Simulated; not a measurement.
**AlGaHF (triplet): correlated methods under varied settings**

What do other methods and options give for AlGaHF (triplet) at this geometry, and how long do they take?

Program: an electronic-structure code, Gaussian basis. Level of theory: the settings change from run to run. These are calculated values, not measurements.

22 further runs of the same task are left out: 2 for a known fault of the program, 7 that didn't finish, 13 set aside as unsound or not needed.

### 1 The geometry

The geometry is a PBE0/def2-TZVP stationary point (not a proven minimum) of the parent state, kept for this charge and spin. No spin-orbit coupling is included. The filled d shell of Ga may be among the frozen orbitals whatever the setting's name suggests; the logs give the count.

4 atoms, charge 0, spin multiplicity 3.

Atoms are counted from 1 here; the program's logs count them from 0.

Bond lengths: F1–Al2 1.661 Å, Al2–Ga3 2.657 Å, Al2–H4 1.951 Å, Ga3–H4 1.849 Å. Angles: F1–Al2–Ga3 150.2°, F1–Al2–H4 106.1°, Ga3–Al2–H4 44.1°, Al2–Ga3–H4 47.2°, Al2–H4–Ga3 88.7°.

### 2 MP2 on ROHF/STO-3G

Input file in.yaml:

```yaml
crystal:
  periodic: [false, false, false]
  atoms:
    - {symbol: F, position_ang: [0.000000, 0.278033, 2.873384]}
    - {symbol: Al, position_ang: [0.000000, -0.336799, 1.330867]}
    - {symbol: Ga, position_ang: [0.000000, 0.037169, -1.299911]}
    - {symbol: H, position_ang: [0.000000, 1.204076, 0.134100]}
basis:
  gaussian: {orbitals: STO-3G}
magnetization: {spin_polarized: false, initial_magnetization: 2}
hamiltonian: {pseudopotentials: {relativity: scalar}}
correlation: {method: mp2, electrons: all}
```

Command:

```console
dft run in.yaml --threads 1 --pin off --events-out ev --progress --plain --max-ram 2393MiB
```

Standard output:

```text
Functional definition: HF
  name "HF"
  cite "Fock, Z. Phys. 61, 126 (1930) doi:10.1007/BF01340294"
  parent pbe
  exchange = exact_x
  correlation = 0
350 factors; integrals over basis functions are off by at most 1.2e-4 eV
mean field evaluation 1: about -61319.2612 eV, gradient 2.2e1 eV
mean field evaluation 2: about -61319.2889 eV, gradient 2.2e1 eV
mean field evaluation 4: about -61325.5798 eV, gradient 6.3e0 eV
mean field evaluation 8: about -61326.0138 eV, gradient 2.8e0 eV
mean field evaluation 16: about -61326.3275 eV, gradient 2.6e-2 eV
mean field evaluation 32: about -61326.3261 eV, gradient 5.6e-2 eV
mean field evaluation 64: about -61326.0449 eV, gradient 4.0e0 eV
mean field evaluation 96: about -61320.3600 eV, gradient 1.4e1 eV
mean field evaluation 128: about -61326.3016 eV, gradient 1.1e-1 eV
mean field -61326.32773843 eV, -2253.7009759095 hartree, gradient 6.8e-6 eV, S^2 2.000000; 14 other end points of the search recorded, 0 dependent functions left out
mean field evaluation 160: about -61326.5396 eV, gradient 2.3e-2 eV
mean field evaluation 192: about -61326.0344 eV, gradient 3.4e0 eV
mean field evaluation 224: about -61326.5396 eV, gradient 2.6e-2 eV
reference -61326.32773843 eV, -2253.7009759095 hartree; 28, 26 occupied and 5, 7 virtual orbitals, 350 factors
second order -2.39765965 eV of doubles, -0.01434042 eV of singles
Total energy: -61328.73973850 eV, -2253.7896152769 hartree
Relativity: scalar
```

It took 4.2 s on 1 thread of Arm Neoverse V1, shared host.

### 3 BCCD/6-31G

Edit in.yaml of step 2 so:

```diff
@@ -8,5 +8,6 @@
 basis:
-  gaussian: {orbitals: STO-3G}
+  gaussian: {orbitals: 6-31G}
 magnetization: {spin_polarized: false, initial_magnetization: 2}
-hamiltonian: {pseudopotentials: {relativity: scalar}}
-correlation: {method: mp2, electrons: all}
+hamiltonian: {xc: {name: PBE}}
+correlation: {method: bccd, electrons: outside_noble_gas}
+accuracy: high
```

Same command.

Standard output (excerpt; [...] marks lines left out):

```text
Functional definition: PBE
  name "PBE"
  cite "Perdew, Burke & Ernzerhof, Phys. Rev. Lett. 77, 3865 (1996) doi:10.1103/PhysRevLett.77.3865"
  parent pbe
[...]
949 factors; integrals over basis functions are off by at most 5.5e-9 eV
[...]
mean field -61681.92679226 eV, -2266.7690001041 hartree, gradient 2.7e-8 eV, S^2 2.000000; 8 other end points of the search recorded, 0 dependent functions left out
[...]
20 core orbitals not correlated, not the lowest: weight in the atoms' cores, before any rotation towards them, 0.996 or more for the frozen orbitals, at most 0.001 for the correlated occupied ones
reference -61626.66132169 eV, -2264.7380315206 hartree; 8, 6 occupied and 25, 27 virtual orbitals, 949 factors
second order -5.69096174 eV of doubles, -0.70436475 eV of singles
cycle   1  -5.93978716 eV  change    4.1e-1 eV  update   1.3e-1
[...]
cycle  30  -6.38361896 eV  change  -5.5e-10 eV  update   1.5e-9
Total energy: -61633.04494065 eV, -2264.9726251906 hartree
```

It took 27 s on 1 thread of Arm Neoverse V1, shared host; peak memory 0.26 GiB.

From the report: correlation -6.3836 eV; largest double amplitude 0.06.

### 4 NEVPT4(SD)(4,4)/STO-3G

Edit in.yaml of step 3 so:

```diff
@@ -8,6 +8,6 @@
 basis:
-  gaussian: {orbitals: 6-31G}
+  gaussian: {orbitals: STO-3G}
 magnetization: {spin_polarized: false, initial_magnetization: 2}
-hamiltonian: {xc: {name: PBE}}
-correlation: {method: bccd, electrons: outside_noble_gas}
-accuracy: high
+hamiltonian: {pseudopotentials: {relativity: scalar}}
+correlation: {method: fic_nevpt4_sd, electrons: outside_noble_gas, active_space: {window: {electrons: 4, orbitals: 4}}}
+scf: {lower_state_search: light}
```

Launched as before.

Standard output (excerpt; [...] marks lines left out):

```text
Functional definition: HF
  name "HF"
  cite "Fock, Z. Phys. 61, 126 (1930) doi:10.1007/BF01340294"
  parent pbe
[...]
350 factors; integrals over basis functions are off by at most 1.2e-4 eV
[...]
mean field -61326.32773843 eV, -2253.7009759095 hartree, gradient 6.8e-6 eV, S^2 2.000000; 14 other end points of the search recorded, 0 dependent functions left out
reference -61326.32773843 eV, -2253.7009759095 hartree; 28, 26 occupied and 5, 7 virtual orbitals, 350 factors
state -61326.98493870 eV, -2253.7251275739 hartree
state -61326.98493870 eV, -2253.7251275739 hartree; corrected -61329.19795423 eV, -2253.8064543945 hartree
Total energy: -61329.19795423 eV, -2253.8064543945 hartree
Relativity: scalar
```

Run time: 3.2 s. Hardware: 1 thread of Arm Neoverse V1, shared host.

From the report: 18 determinants; active occupations 1.88, 1.00, 1.00, 0.12.

### 5 CCSD(T) on ROHF/STO-3G

Edit in.yaml of step 4 so:

```diff
@@ -10,4 +10,3 @@
 magnetization: {spin_polarized: false, initial_magnetization: 2}
-hamiltonian: {pseudopotentials: {relativity: scalar}}
-correlation: {method: fic_nevpt4_sd, electrons: outside_noble_gas, active_space: {window: {electrons: 4, orbitals: 4}}}
-scf: {lower_state_search: light}
+correlation: {method: ccsd_t, electrons: all}
+accuracy: high
```

Launched as before.

Standard output (excerpt; [...] marks lines left out):

```text
Functional definition: HF
  name "HF"
  cite "Fock, Z. Phys. 61, 126 (1930) doi:10.1007/BF01340294"
  parent pbe
[...]
497 factors; integrals over basis functions are off by at most 2.5e-8 eV
[...]
mean field -60915.20448435 eV, -2238.5924749912 hartree, gradient 4.6e-8 eV, S^2 2.000000; 15 other end points of the search recorded, 0 dependent functions left out
[...]
determinant -60915.20448435 eV, -2238.5924749912 hartree, with singles and doubles -60918.27296420 eV, -2238.7052395457 hartree
determinant -60915.17932588 eV, -2238.5915504347 hartree, with singles and doubles -60918.25689650 eV, -2238.7046490687 hartree
determinant -60915.12257572 eV, -2238.5894649046 hartree, with singles and doubles -60918.19801489 eV, -2238.7024852096 hartree
determinant -60913.04820550 eV, -2238.5132332052 hartree, with singles and doubles -60915.91073004 eV, -2238.6184290418 hartree
[...]
determinant -60912.47932328 eV, -2238.4923271693 hartree, with singles and doubles -60915.33547237 eV, -2238.5972887122 hartree
determinant -60911.87346478 eV, -2238.4700622798 hartree, with singles and doubles -60914.82927585 eV, -2238.5786863331 hartree
determinant -60915.20448435 eV, -2238.5924749912 hartree, with singles and doubles -60918.28006231 eV, -2238.7055003968 hartree
determinant -60915.17932588 eV, -2238.5915504347 hartree, with singles and doubles -60918.26638528 eV, -2238.7049977751 hartree
determinant -60915.12257572 eV, -2238.5894649046 hartree, with singles and doubles -60918.20208851 eV, -2238.7026349125 hartree
[...]
reference -60915.20448435 eV, -2238.5924749912 hartree; 28, 26 occupied and 5, 7 virtual orbitals, 497 factors
second order -2.39668563 eV of doubles, -0.01448350 eV of singles
cycle   1  -3.07557813 eV  change   -1.6e-7 eV  update   8.3e-6
[...]
cycle  65  -3.07559390 eV  change  -8.3e-10 eV  update   6.3e-9
perturbative correction -0.21488737 eV, -0.0078969651 hartree
Total energy: -60918.49496562 eV, -2238.7133979474 hartree
```

Wall time 33 s (1 thread of Arm Neoverse V1, shared host).

From the report: correlation -3.2905 eV; T1 0.015; largest double amplitude 0.18.

### 6 CCSDT on ROHF/6-31G

Edit in.yaml of step 5 so:

```diff
@@ -8,5 +8,4 @@
 basis:
-  gaussian: {orbitals: STO-3G}
+  gaussian: {orbitals: 6-31G}
 magnetization: {spin_polarized: false, initial_magnetization: 2}
-correlation: {method: ccsd_t, electrons: all}
-accuracy: high
+correlation: {method: ccsdt, electrons: outside_noble_gas}
```

The command is unchanged.

Standard output (excerpt; [...] marks lines left out):

```text
Functional definition: HF
  name "HF"
  cite "Fock, Z. Phys. 61, 126 (1930) doi:10.1007/BF01340294"
  parent pbe
[...]
915 factors; integrals over basis functions are off by at most 1.2e-7 eV
[...]
mean field -61627.75055396 eV, -2264.7780600683 hartree, gradient 2.2e-6 eV, S^2 2.000000; 16 other end points of the search recorded, 0 dependent functions left out
[...]
determinant -61627.75055396 eV, -2264.7780600683 hartree, with singles and doubles -61633.30703817 eV, -2264.9822570969 hartree
determinant -61627.44514859 eV, -2264.7668366281 hartree, with singles and doubles -61632.86877791 eV, -2264.9661513292 hartree
determinant -61627.28572106 eV, -2264.7609777744 hartree, with singles and doubles -61633.10268456 eV, -2264.9747472400 hartree
determinant -61626.77314633 eV, -2264.7421410003 hartree, with singles and doubles -61632.17063260 eV, -2264.9404949623 hartree
[...]
determinant -61624.35872287 eV, -2264.6534125749 hartree, with singles and doubles -61630.25822241 eV, -2264.8702151840 hartree
determinant -61627.75055396 eV, -2264.7780600683 hartree, with singles and doubles -61633.30923274 eV, -2264.9823377459 hartree
determinant -61627.44514859 eV, -2264.7668366281 hartree, with singles and doubles -61632.80978935 eV, -2264.9639835397 hartree
determinant -61627.28572106 eV, -2264.7609777744 hartree, with singles and doubles -61633.28622463 eV, -2264.9814922133 hartree
20 core orbitals not correlated, not the lowest: weight in the atoms' cores, before any rotation towards them, 0.998 or more for the frozen orbitals, at most 0.001 for the correlated occupied ones
reference -61627.75055396 eV, -2264.7780600683 hartree; 8, 6 occupied and 25, 27 virtual orbitals, 915 factors
second order -5.00011636 eV of doubles, -0.02024794 eV of singles
cycle   1  -5.19825400 eV  change   -1.8e-1 eV  update   1.1e-1
[...]
cycle  28  -5.69577890 eV  change   -2.7e-7 eV  update   1.6e-6
Total energy: -61633.44633286 eV, -2264.9873760822 hartree
```

It took 34 s on 1 thread of Arm Neoverse V1, shared host.

From the report: correlation -5.6958 eV; T1 0.026; largest double amplitude 0.07.

### 7 BCCD(T) on ROHF/6-31G

Edit in.yaml of step 6 so:

```diff
@@ -10,2 +10,6 @@
 magnetization: {spin_polarized: false, initial_magnetization: 2}
-correlation: {method: ccsdt, electrons: outside_noble_gas}
+hamiltonian: {pseudopotentials: {relativity: scalar}}
+correlation: {method: bccd_t, electrons: valence}
+accuracy: high
+scf: {lower_state_search: light}
+output: {forces: true}
```

The command is unchanged.

Standard output (excerpt; [...] marks lines left out):

```text
Functional definition: HF
  name "HF"
  cite "Fock, Z. Phys. 61, 126 (1930) doi:10.1007/BF01340294"
  parent pbe
[...]
950 factors; integrals over basis functions are off by at most 4.0e-9 eV
[...]
mean field -62055.19141934 eV, -2280.4862221412 hartree, gradient 3.6e-8 eV, S^2 2.000000; 16 other end points of the search recorded, 0 dependent functions left out
[...]
determinant -62055.19141934 eV, -2280.4862221412 hartree, with singles and doubles -62064.92497170 eV, -2280.8439235929 hartree
determinant -62054.73890626 eV, -2280.4695925922 hartree, with singles and doubles -62064.31306932 eV, -2280.8214365952 hartree
determinant -62054.62765316 eV, -2280.4655041164 hartree, with singles and doubles -62064.60838548 eV, -2280.8322892638 hartree
determinant -62054.21347516 eV, -2280.4502833555 hartree, with singles and doubles -62063.80107883 eV, -2280.8026212915 hartree
[...]
reference -62055.19141934 eV, -2280.4862221412 hartree; 13, 11 occupied and 25, 27 virtual orbitals, 950 factors
second order -9.63772831 eV of doubles, -0.02027021 eV of singles
cycle   1  -9.71001737 eV  change    2.9e-2 eV  update   1.4e-2
[...]
cycle  33  -9.70437041 eV  change   2.8e-11 eV  update   2.0e-9
perturbative correction -0.21402156 eV, -0.0078651472 hartree
[...]
Total energy: -62065.10981131 eV, -2280.8507163231 hartree
Relativity: scalar
Atom 0 at     0.000000     0.278033     2.873384 Å, force    -0.000000     0.399387     2.025996 eV/Å
Atom 1 at     0.000000    -0.336799     1.330867 Å, force     0.000000     0.794555    -2.122367 eV/Å
Atom 2 at     0.000000     0.037169    -1.299911 Å, force    -0.000000    -0.559308    -1.245036 eV/Å
Atom 3 at     0.000000     1.204076     0.134100 Å, force    -0.000000    -0.634635     1.341408 eV/Å
Dipole moment:    -0.000000    -0.255111    -0.432646 e Å
```

Run time: 61 s. Hardware: 1 thread of Arm Neoverse V1, shared host; peak memory 0.37 GiB.

From the report: correlation -9.9184 eV; largest double amplitude 0.06.

### 8 The runs in one table

| level | correlated | functions | energy (eV) | time |
| --- | --- | --- | --- | --- |
| MP2 on ROHF/STO-3G (relativity set) | all | 33 | -61328.7397 | 4.2 s |
| BCCD/6-31G (on PBE orbitals) | outside noble gas | 53 | -61633.0449 | 27 s |
| NEVPT4(SD)(4,4)/STO-3G (relativity set) | outside noble gas | 33 | -61329.1980 | 3.2 s |
| CCSD(T) on ROHF/STO-3G | all | 33 | -60918.4950 | 33 s |
| CCSDT on ROHF/6-31G | outside noble gas | 53 | -61633.4463 | 34 s |
| BCCD(T) on ROHF/6-31G (relativity set) | valence | 53 | -62065.1098 | 61 s |

### 9 Results

| quantity | value |
| --- | --- |
| runs | 6 |
| quickest | NEVPT4(SD)(4,4)/STO-3G (relativity set), 3.2 s |
| slowest | BCCD(T) on ROHF/6-31G (relativity set), 61 s |

In words: Total energies in different bases, with other cores or another treatment of relativity can't be set against each other. BCCD(T) on ROHF/6-31G (relativity set) took 19 times as long as NEVPT4(SD)(4,4)/STO-3G (relativity set); the jobs differ in more than the method.
